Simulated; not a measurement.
# B(PH3)Cl3 (BCl3H3P): single points with varied inputs

Aim: run B(PH3)Cl3 (BCl3H3P) under a spread of inputs, and see what each costs and gives.

Computed with an electronic-structure code, Gaussian basis. Level: the settings change from run to run.

## Step 1: The relaxed structure

The structure was relaxed beforehand with B3LYP-D4/def2-SVP.

8 atoms, charge 0, spin multiplicity 1.

Atoms are counted from 1 here; the program's logs count them from 0.

Bond lengths: B1–P2 2.029 Å, B1–Cl6 1.834 Å, B1–Cl7 1.834 Å, B1–Cl8 1.834 Å, P2–H3 1.414 Å, P2–H4 1.414 Å, P2–H5 1.414 Å. Angles: P2–B1–Cl6 103.8°, P2–B1–Cl7 103.8°, P2–B1–Cl8 103.8°, Cl6–B1–Cl7 114.5°, Cl6–B1–Cl8 114.5°, Cl7–B1–Cl8 114.5°, B1–P2–H3 115.9°, B1–P2–H4 115.8°, B1–P2–H5 115.9°, H3–P2–H4 102.4°, H3–P2–H5 102.4°, H4–P2–H5 102.4°.

As a file:

```mol
BCl3H3P
  3D, bonds by distance, orders not assigned

  8  7  0  0  0  0  0  0  0  0999 V2000
   -0.0038    0.0074   -1.0817 B   0  0
    0.0031   -0.0059    0.9468 P   0  0
    0.6882    1.0629    1.5688 H   0  0
    0.5934   -1.1383    1.5533 H   0  0
   -1.2656    0.0443    1.5687 H   0  0
    1.7745   -0.0648   -1.5247 Cl  0  0
   -0.8302    1.5884   -1.5067 Cl  0  0
   -0.9597   -1.4939   -1.5246 Cl  0  0
  1  2  8  0
  1  6  8  0
  1  7  8  0
  1  8  8  0
  2  3  8  0
  2  4  8  0
  2  5  8  0
M  END
```

## Step 2: PBEsol/cc-pVDZ

Set apart from the defaults: a point charge of 0.50 e beside it, the search for lower states set to off.

Contents of in.yaml:

```yaml
crystal:
  periodic: [false, false, false]
  atoms:
    - {symbol: B, position_ang: [-0.003788, 0.007385, -1.081663]}
    - {symbol: P, position_ang: [0.003108, -0.005940, 0.946843]}
    - {symbol: H, position_ang: [0.688209, 1.062946, 1.568835]}
    - {symbol: H, position_ang: [0.593417, -1.138337, 1.553344]}
    - {symbol: H, position_ang: [-1.265576, 0.044343, 1.568660]}
    - {symbol: Cl, position_ang: [1.774518, -0.064836, -1.524737]}
    - {symbol: Cl, position_ang: [-0.830179, 1.588393, -1.506666]}
    - {symbol: Cl, position_ang: [-0.959718, -1.493944, -1.524604]}
basis:
  gaussian: {orbitals: cc-pVDZ, point_charges: [{charge: 0.50, position_ang: [4.500, -0.671, -0.432]}]}
hamiltonian: {xc: {name: PBEsol}}
scf: {lower_state_search: off}
output: {forces: true}
```

Launch:

```console
$ dft run in.yaml --threads 4 --pin off --events-out ev --progress --plain --max-ram 3916MiB
```

Log:

```text
Functional definition: PBEsol
  name "PBEsol"
  cite "Perdew et al., Phys. Rev. Lett. 100, 136406 (2008) doi:10.1103/PhysRevLett.100.136406"
  cite "Perdew, Burke & Ernzerhof, Phys. Rev. Lett. 77, 3865 (1996) doi:10.1103/PhysRevLett.77.3865"
  parent pbesol
  exchange = pbesol_x
  correlation = pbesol_c
these checks for a lower state are left out or cut short: stability, starts, cluster_reference, orbital_swaps, neighbouring_geometries, increment
1382 factors; their error is unknown
mean field evaluation 1: about -47487.9751 eV, gradient 2.0e1 eV
mean field evaluation 2: about -47487.1582 eV, gradient 2.7e1 eV
mean field evaluation 4: about -47489.2023 eV, gradient 1.3e0 eV
mean field evaluation 8: about -47489.1232 eV, gradient 1.8e-2 eV
mean field evaluation 16: about -47489.1232 eV, gradient 1.8e-5 eV
mean field -47489.12320163 eV, -1745.1930883760 hartree, gradient 4.3e-6 eV, S^2 0.000000; 0 other end points of the search recorded, 0 dependent functions left out
the calculation of the forces begins
reference -47489.12323375 eV, -1745.1930895564 hartree; 37, 37 occupied and 64, 64 virtual orbitals, 1382 factors
Total energy: -47489.12323375 eV, -1745.1930895564 hartree
Atom 0 at    -0.003788     0.007385    -1.081663 Å, force    -0.628743     0.025837     0.194528 eV/Å
Atom 1 at     0.003108    -0.005940     0.946843 Å, force    -0.112939     0.032236    -0.636744 eV/Å
Atom 2 at     0.688209     1.062946     1.568835 Å, force     0.205950     0.328353     0.214296 eV/Å
Atom 3 at     0.593417    -1.138337     1.553344 Å, force     0.172142    -0.350263     0.216179 eV/Å
Atom 4 at    -1.265576     0.044343     1.568660 Å, force    -0.362477     0.009893     0.160512 eV/Å
Atom 5 at     1.774518    -0.064836    -1.524737 Å, force     0.479874    -0.025953    -0.105831 eV/Å
Atom 6 at    -0.830179     1.588393    -1.506666 Å, force     0.180397    -0.179141     0.031715 eV/Å
Atom 7 at    -0.959718    -1.493944    -1.524604 Å, force     0.176333     0.138260     0.027356 eV/Å
Dipole moment:    -0.251630     0.025525     1.183784 e Å
Checks for a lower state left out: stability, starts, cluster_reference, orbital_swaps, neighbouring_geometries, increment
```

Wall time 1 s (4 threads of Arm Neoverse V1, shared host).

Largest force 0.659 eV/Å, dipole 5.81 D.

## Step 3: B2GP-PLYP/def2-mTZVP

Options: multiplicity 3, coordinates scaled by 1.25, a point charge of 0.50 e beside it.

Contents of in.yaml:

```yaml
crystal:
  periodic: [false, false, false]
  atoms:
    - {symbol: B, position_ang: [-0.004735, 0.009231, -1.352079]}
    - {symbol: P, position_ang: [0.003885, -0.007425, 1.183554]}
    - {symbol: H, position_ang: [0.860262, 1.328682, 1.961043]}
    - {symbol: H, position_ang: [0.741771, -1.422921, 1.941679]}
    - {symbol: H, position_ang: [-1.581970, 0.055429, 1.960826]}
    - {symbol: Cl, position_ang: [2.218148, -0.081045, -1.905921]}
    - {symbol: Cl, position_ang: [-1.037724, 1.985492, -1.883333]}
    - {symbol: Cl, position_ang: [-1.199648, -1.867430, -1.905756]}
basis:
  gaussian: {orbitals: def2-mTZVP, point_charges: [{charge: 0.50, position_ang: [6.914, 0.449, 0.046]}]}
magnetization: {spin_polarized: true, initial_magnetization: 2}
hamiltonian: {xc: {name: B2GP-PLYP}}
```

Launched as before.

Log:

```text
Functional definition: B2GP-PLYP
  name "B2GP-PLYP"
  cite "Karton, Tarnopolsky, Lamère, Schatz & Martin, J. Phys. Chem. A 112, 12868 (2008) doi:10.1021/jp801805p"
  cite "Becke, Phys. Rev. A 38, 3098 (1988) doi:10.1103/PhysRevA.38.3098"
  cite "Lee, Yang & Parr, Phys. Rev. B 37, 785 (1988) doi:10.1103/PhysRevB.37.785"
  parameter a = 0.65
  parameter c = 0.36
  exchange = (1 - a)*b88_x + a*exact_x
  correlation = (1 - c)*lyp_c + c*(mp2_os + mp2_ss)
1012 factors; integrals over basis functions are off by at most 4.5e-4 eV
mean field evaluation 1: about -47541.4834 eV, gradient 2.0e1 eV
mean field evaluation 2: about -47541.5328 eV, gradient 2.0e1 eV
mean field evaluation 4: about -47545.0404 eV, gradient 2.4e0 eV
mean field evaluation 8: about -47545.1783 eV, gradient 5.7e-1 eV
mean field evaluation 16: about -47545.7853 eV, gradient 1.3e0 eV
mean field evaluation 32: about -47545.8586 eV, gradient 1.1e-1 eV
mean field evaluation 64: about -47545.8474 eV, gradient 1.6e0 eV
mean field -47545.88894804 eV, -1747.2791910795 hartree, gradient 9.9e-6 eV, S^2 2.031584; 6 other end points of the search recorded, 0 dependent functions left out
21 core orbitals not correlated: weight in the atoms' cores, before any rotation towards them, 1.000 or more for the frozen orbitals, at most 0.000 for the correlated occupied ones
reference -47545.88911170 eV, -1747.2791970938 hartree; 17, 15 occupied and 78, 80 virtual orbitals, 1012 factors
second order -19.47182277 eV of doubles, -0.00000000 eV of singles
Total energy: -47552.89896790 eV, -1747.5368045576 hartree
```

Wall time 19 s (4 threads of Arm Neoverse V1, shared host).

⟨S²⟩ 2.032.

## Step 4: rPW86-PBE/6-31G*

This run has finite nuclei, D3(BJ) with three-body dispersion, the search for lower states set to off.

Contents of in.yaml:

```yaml
crystal:
  periodic: [false, false, false]
  atoms:
    - {symbol: B, position_ang: [-0.003788, 0.007385, -1.081663]}
    - {symbol: P, position_ang: [0.003108, -0.005940, 0.946843]}
    - {symbol: H, position_ang: [0.688209, 1.062946, 1.568835]}
    - {symbol: H, position_ang: [0.593417, -1.138337, 1.553344]}
    - {symbol: H, position_ang: [-1.265576, 0.044343, 1.568660]}
    - {symbol: Cl, position_ang: [1.774518, -0.064836, -1.524737]}
    - {symbol: Cl, position_ang: [-0.830179, 1.588393, -1.506666]}
    - {symbol: Cl, position_ang: [-0.959718, -1.493944, -1.524604]}
basis:
  gaussian: {orbitals: "6-31G*", nuclear_model: gaussian}
hamiltonian: {xc: {name: rPW86-PBE}, dispersion: d3bjatm}
scf: {lower_state_search: off}
```

The command is unchanged.

Log:

```text
Functional definition: rPW86-PBE
  name "rPW86-PBE"
  cite "Murray, Lee & Langreth, J. Chem. Theory Comput. 5, 2754 (2009) doi:10.1021/ct900365q"
  cite "Perdew, Burke & Ernzerhof, Phys. Rev. Lett. 77, 3865 (1996) doi:10.1103/PhysRevLett.77.3865"
  parent pbe
  exchange = rpw86_x
  correlation = pbe_c
these checks for a lower state are left out or cut short: stability, starts, cluster_reference, orbital_swaps, neighbouring_geometries, increment
1168 factors; their error is unknown
mean field evaluation 1: about -47623.3398 eV, gradient 1.8e1 eV
mean field evaluation 2: about -47623.1572 eV, gradient 2.1e1 eV
mean field evaluation 4: about -47624.3850 eV, gradient 1.7e0 eV
mean field evaluation 8: about -47624.3437 eV, gradient 1.5e-2 eV
mean field evaluation 16: about -47624.3437 eV, gradient 2.1e-6 eV
mean field -47624.34368148 eV, -1750.1623493548 hartree, gradient 2.1e-6 eV, S^2 0.000000; 0 other end points of the search recorded, 0 dependent functions left out
reference -47624.34377731 eV, -1750.1623528764 hartree; 37, 37 occupied and 60, 60 virtual orbitals, 1168 factors
Total energy: -47624.64721697 eV, -1750.1735040783 hartree
Checks for a lower state left out: stability, starts, cluster_reference, orbital_swaps, neighbouring_geometries, increment
```

It took 1.3 s on 4 threads of Arm Neoverse V1, shared host.

## Step 5: wB97X-V/6-31G

Set apart from the defaults: atoms shaken by 0.08 Å, high accuracy.

Contents of in.yaml:

```yaml
crystal:
  periodic: [false, false, false]
  atoms:
    - {symbol: B, position_ang: [-0.026022, -0.033029, -0.848529]}
    - {symbol: P, position_ang: [0.048160, -0.024484, 1.075334]}
    - {symbol: H, position_ang: [0.632268, 1.087075, 1.508926]}
    - {symbol: H, position_ang: [0.644640, -1.165498, 1.474242]}
    - {symbol: H, position_ang: [-1.273745, 0.062621, 1.666446]}
    - {symbol: Cl, position_ang: [1.694229, 0.029297, -1.626204]}
    - {symbol: Cl, position_ang: [-0.905495, 1.540458, -1.512154]}
    - {symbol: Cl, position_ang: [-1.003211, -1.403407, -1.587422]}
basis:
  gaussian: {orbitals: 6-31G}
hamiltonian: {xc: {name: wB97X-V}}
accuracy: high
scf: {omitted_lower_state_checks: [starts]}
output: {forces: true}
```

The command is unchanged.

Log:

```text
Functional definition: wB97X-V
  name "wB97X-V"
  cite "Mardirossian & Head-Gordon, Phys. Chem. Chem. Phys. 16, 9904 (2014) doi:10.1039/C3CP54374A"
  cite "Becke, J. Chem. Phys. 107, 8554 (1997) doi:10.1063/1.475007"
  cite "Vydrov & Van Voorhis, J. Chem. Phys. 133, 244103 (2010) doi:10.1063/1.3521275"
  parameter omega = 0.3/bohr
  parameter cx = 0.167
  parameter cx1 = 0.603
  parameter cx2 = 1.194
  parameter css0 = 0.556
  parameter css1 = -0.257
  parameter cos0 = 1.219
  parameter cos1 = -1.850
  parameter b = 6.0
  parameter c = 0.01
  exchange = spin_sum(e_x_unif_sr(omega)*poly(b97_u_x, 1 - cx, cx1, cx2)) + cx*exact_x_sr(omega) + exact_x_lr(omega)
  correlation = spin_sum(e_c_pw_same_spin*poly(b97_u_same, css0, css1))
      + integral(e_c_pw_opposite_spin*poly(b97_u_opposite, cos0, cos1)) + vv10(b, c)
these checks for a lower state are left out or cut short: starts
1600 factors; integrals over basis functions are off by at most 3.8e-9 eV
411 factors; integrals over basis functions are off by at most 1.7e-9 eV
mean field evaluation 1: about -47569.6787 eV, gradient 2.6e1 eV
mean field evaluation 2: about -47571.2833 eV, gradient 1.9e1 eV
mean field evaluation 4: about -47572.3106 eV, gradient 5.2e-1 eV
mean field evaluation 8: about -47572.4123 eV, gradient 1.2e-2 eV
mean field evaluation 16: about -47572.4123 eV, gradient 1.1e-5 eV
mean field -47572.41225861 eV, -1748.2539047647 hartree, gradient 5.3e-8 eV, S^2 0.000000; 0 other end points of the search recorded, 0 dependent functions left out
the calculation of the forces begins
reference -47572.41225846 eV, -1748.2539047590 hartree; 37, 37 occupied and 30, 30 virtual orbitals, 1600 factors
Total energy: -47572.41225846 eV, -1748.2539047590 hartree
Atom 0 at    -0.026022    -0.033029    -0.848529 Å, force    -0.226606     1.107214    -2.802297 eV/Å
Atom 1 at     0.048160    -0.024484     1.075334 Å, force    -2.830830    -0.269098    -0.897982 eV/Å
Atom 2 at     0.632268     1.087075     1.508926 Å, force     1.400480     1.708555     0.951992 eV/Å
Atom 3 at     0.644640    -1.165498     1.474242 Å, force     0.856564    -1.249429     0.977130 eV/Å
Atom 4 at    -1.273745     0.062621     1.666446 Å, force     0.723312    -0.301625    -0.298743 eV/Å
Atom 5 at     1.694229     0.029297    -1.626204 Å, force     0.371757    -0.269652     0.719357 eV/Å
Atom 6 at    -0.905495     1.540458    -1.512154 Å, force    -0.047323     0.436203     0.852883 eV/Å
Atom 7 at    -1.003211    -1.403407    -1.587422 Å, force    -0.247355    -1.162169     0.497661 eV/Å
Dipole moment:     0.095698    -0.133712     1.883785 e Å
Checks for a lower state left out: starts
```

Wall time 26 s (4 threads of Arm Neoverse V1, shared host).

Largest force 3.022 eV/Å, dipole 9.08 D.

## Step 6: The runs in one table

```tsv
level	charge	multiplicity	geometry	functions	energy (eV)	time
PBEsol/cc-pVDZ	0	1	relaxed, point charge	101	-47489.123	1 s
B2GP-PLYP/def2-mTZVP	0	3	scaled, point charge	116	-47552.899	19 s
rPW86-PBE/6-31G*	0	1	relaxed	97	-47624.647	1.3 s
wB97X-V/6-31G	0	1	shaken	67	-47572.412	26 s
```

## Step 7: Outcome

```
quantity                value
    runs                    4
quickest  PBEsol/cc-pVDZ, 1 s
 slowest  wB97X-V/6-31G, 26 s
```

**Reading.** The runs differ in state or geometry as well as level, so their energies can't be set against each other. wB97X-V/6-31G took 25 times as long as PBEsol/cc-pVDZ. The jobs differ in tasks and options as well as level.
